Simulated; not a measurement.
# Al2O3: Mo on a Al site

What does Mo on a Al site do to the electrons of Al2O3 (Cmc2_1 host)? The defect is relaxed in a supercell and its densities are compared with the perfect crystal's.

Program: an electronic-structure code. Level of theory: DFT PBE, scalar-relativistic, plane waves, PAW. These are calculated values, not measurements.

### Step 1. The system as given

Symmetry: Cmc2_1, No. 36, orthorhombic system. Conventional cell: a = 9.671 Å, b = 5.504 Å, c = 4.925 Å, α = 90.00°, β = 90.00°, γ = 90.00°. Al (site symmetry 1) has 4 O at 1.68 to 1.80 Å in its first shell of neighbours. Around O (site symmetry m) lie 2 Al at 1.68 Å. O (site symmetry 1) is surrounded by 3 Al at 1.78 to 1.80 Å.

Structure file:

```
CELL_PARAMETERS angstrom
4.83556 2.75217 4.92453
4.83556 -2.75217 -4.92453
-4.83556 8.25651 -4.92453
ATOMIC_POSITIONS crystal
Al 0.98455 0.36596 0.68682
Al 0.48455 0.36596 0.18682
Al 0.23455 0.86596 0.43682
Al 0.73455 0.86596 0.93682
Al 0.32085 0.70227 0.68682
Al 0.82085 0.70227 0.18682
Al 0.57085 0.20227 0.43682
Al 0.07085 0.20227 0.93682
Al 0.02003 0.61596 0.97230
Al 0.52003 0.61596 0.47230
Al 0.27003 0.11596 0.72230
Al 0.77003 0.11596 0.22230
Al 0.35634 0.95227 0.97230
Al 0.85634 0.95227 0.47230
Al 0.60634 0.45227 0.72230
Al 0.10634 0.45227 0.22230
O 0.48184 0.25542 0.73726
O 0.98184 0.25542 0.23726
O 0.73184 0.75542 0.48726
O 0.23184 0.75542 0.98726
O 0.86574 0.48512 0.79309
O 0.36574 0.48512 0.29309
O 0.11574 0.98513 0.54309
O 0.61574 0.98513 0.04309
O 0.30797 0.92735 0.79309
O 0.80797 0.92735 0.29309
O 0.55797 0.42735 0.54309
O 0.05797 0.42735 0.04309
O 0.86079 0.73513 0.03814
O 0.36079 0.73513 0.53814
O 0.11079 0.23513 0.78814
O 0.61079 0.23513 0.28814
O 0.30302 0.17735 0.03814
O 0.80302 0.17735 0.53814
O 0.55302 0.67735 0.78814
O 0.05302 0.67735 0.28814
O 0.88774 0.00542 0.89316
O 0.38774 0.00542 0.39316
O 0.13774 0.50542 0.64316
O 0.63774 0.50542 0.14316
```

The runs take a perfect supercell of 40 atoms; the defect goes to fractional position (0.985, 0.366, 0.687).

### Step 2. The perfect supercell

input.yaml reads:

```yaml
crystal:
  lattice:
    - [4.835558, 2.752169, 4.924533]
    - [4.835559, -2.752169, -4.924533]
    - [-4.835559, 8.256506, -4.924533]
  atoms:
    - { symbol: Al, position: [0.984547, 0.36596, 0.686816] }
    - { symbol: Al, position: [0.484547, 0.36596, 0.186816] }
    - { symbol: Al, position: [0.234547, 0.86596, 0.436816] }
    - { symbol: Al, position: [0.734547, 0.86596, 0.936816] }
    - { symbol: Al, position: [0.320855, 0.702268, 0.686816] }
    - { symbol: Al, position: [0.820855, 0.702268, 0.186816] }
    - { symbol: Al, position: [0.570855, 0.202268, 0.436816] }
    - { symbol: Al, position: [0.070855, 0.202268, 0.936816] }
    - { symbol: Al, position: [0.020031, 0.61596, 0.972298] }
    - { symbol: Al, position: [0.520031, 0.61596, 0.472298] }
    - { symbol: Al, position: [0.270031, 0.11596, 0.722298] }
    - { symbol: Al, position: [0.770031, 0.11596, 0.222298] }
    - { symbol: Al, position: [0.356339, 0.952268, 0.972298] }
    - { symbol: Al, position: [0.856339, 0.952268, 0.472298] }
    - { symbol: Al, position: [0.606339, 0.452268, 0.722298] }
    - { symbol: Al, position: [0.106339, 0.452268, 0.222298] }
    - { symbol: O, position: [0.481838, 0.255424, 0.737263] }
    - { symbol: O, position: [0.981838, 0.255424, 0.237263] }
    - { symbol: O, position: [0.731838, 0.755424, 0.487263] }
    - { symbol: O, position: [0.231838, 0.755424, 0.987263] }
    - { symbol: O, position: [0.865742, 0.485125, 0.793094] }
    - { symbol: O, position: [0.365742, 0.485125, 0.293094] }
    - { symbol: O, position: [0.115742, 0.985125, 0.543094] }
    - { symbol: O, position: [0.615742, 0.985125, 0.043094] }
    - { symbol: O, position: [0.307969, 0.927352, 0.793094] }
    - { symbol: O, position: [0.807969, 0.927352, 0.293094] }
    - { symbol: O, position: [0.557969, 0.427352, 0.543094] }
    - { symbol: O, position: [0.057969, 0.427352, 0.043094] }
    - { symbol: O, position: [0.860792, 0.735125, 0.038145] }
    - { symbol: O, position: [0.360792, 0.735125, 0.538145] }
    - { symbol: O, position: [0.110792, 0.235125, 0.788145] }
    - { symbol: O, position: [0.610792, 0.235125, 0.288145] }
    - { symbol: O, position: [0.303019, 0.177352, 0.038145] }
    - { symbol: O, position: [0.803019, 0.177352, 0.538145] }
    - { symbol: O, position: [0.553019, 0.677352, 0.788145] }
    - { symbol: O, position: [0.053019, 0.677352, 0.288145] }
    - { symbol: O, position: [0.887737, 0.005424, 0.893161] }
    - { symbol: O, position: [0.387737, 0.005424, 0.393161] }
    - { symbol: O, position: [0.137737, 0.505424, 0.643161] }
    - { symbol: O, position: [0.637737, 0.505424, 0.143161] }
basis:
  ecutwfc: 420
  fft_grid_basis: typed
kpoints:
  mp_grid: { grid: [2, 2, 2] }
hamiltonian:
  xc: pbe
  pseudopotentials: { kind: paw }
scf:
  occupations: { method: gaussian, width: 0.05 }
output:
  forces: true
  stress: false
  eigenvalues: true
  bader: false
  write_density: true
  volumetric_format: npy
```

Launch:

```console
$ dft run input.yaml --threads 4 --pin off --max-ram 10240MiB --backend cpu --events-out ev --progress --plain --runs-dir out
```

Log (excerpt; [...] marks lines left out):

```text
Warning: the atoms were moved onto the symmetric positions of the space group found under crystal.symmetry.tolerance 1.0e-5 (fractional; no operation is sought that the atoms, as they stand in a round, miss by more than twice it, and no atom is moved by as much as it), and the run uses [...]
Warning: RAYON_NUM_THREADS=4 ignored (pool sized by the plan → 4); use --threads N
[...]
Pseudopotentials: kind: paw
Pseudopotential: Al, paw, valence charge 3, recommended cutoff 420 eV (normal), Al.paw
Pseudopotential: O, paw, valence charge 6, recommended cutoff 420 eV (normal), O.paw
Functional definition: PBE
[...]
Crystal: 40 atoms, lattice volume = 524.296 Å³
Basis set: ecut = 420 eV, 10237 PW (Γ), exchange–correlation on 100×100×144 points (8 copies of the dense FFT grid, shifted against one another)
[...]
SCF iter   1: F=—  HF=-22276.408184 eV  |F-HF|=—  |Δ(HF+E_count)|=         —  Δρ=1.42e-3  dr2=6.73e-3  ethr=1.77e-3  ⟨swp⟩=6.0  Hψ=3644  notcnv=0  defer=89
[...]
SCF iter   8: F=-22276.417502 eV  HF=-22276.417502 eV  |F-HF|=3.33e-9  |Δ(HF+E_count)|=   1.56e-7  Δρ=1.19e-6  dr2=8.37e-9  ethr=5.21e-11  ⟨swp⟩=10.7  Hψ=2785  notcnv=0
[...]
SCF converged after 8 iterations
Free energy (F): -22276.417502 eV
[...]
E sigma→0 (E₀):  -22276.417502 eV
Fermi energy:    4.896804 eV
[...]
--- Forces (eV/Å), atoms counted from 1 ---
  atom   1  Al     0.08128874    -0.02563343    -0.02512408
  atom   2  Al     0.08128874    -0.02563343    -0.02512408
  atom   3  Al     0.08128874    -0.02563343    -0.02512408
  atom   4  Al     0.08128874    -0.02563343    -0.02512408
  atom   5  Al    -0.08128873    -0.02563344    -0.02512408
  atom   6  Al    -0.08128873    -0.02563344    -0.02512408
  atom   7  Al    -0.08128873    -0.02563344    -0.02512408
  atom   8  Al    -0.08128873    -0.02563344    -0.02512408
[...]
--- Band table (eV; the first three rows and the last of 6) ---
[...]
```

It took 1.9 s on 4 threads of AMD EPYC 9R45 (Zen 5), shared host; peak memory 1.8 GiB.

(Continued in part 2 of 4.)
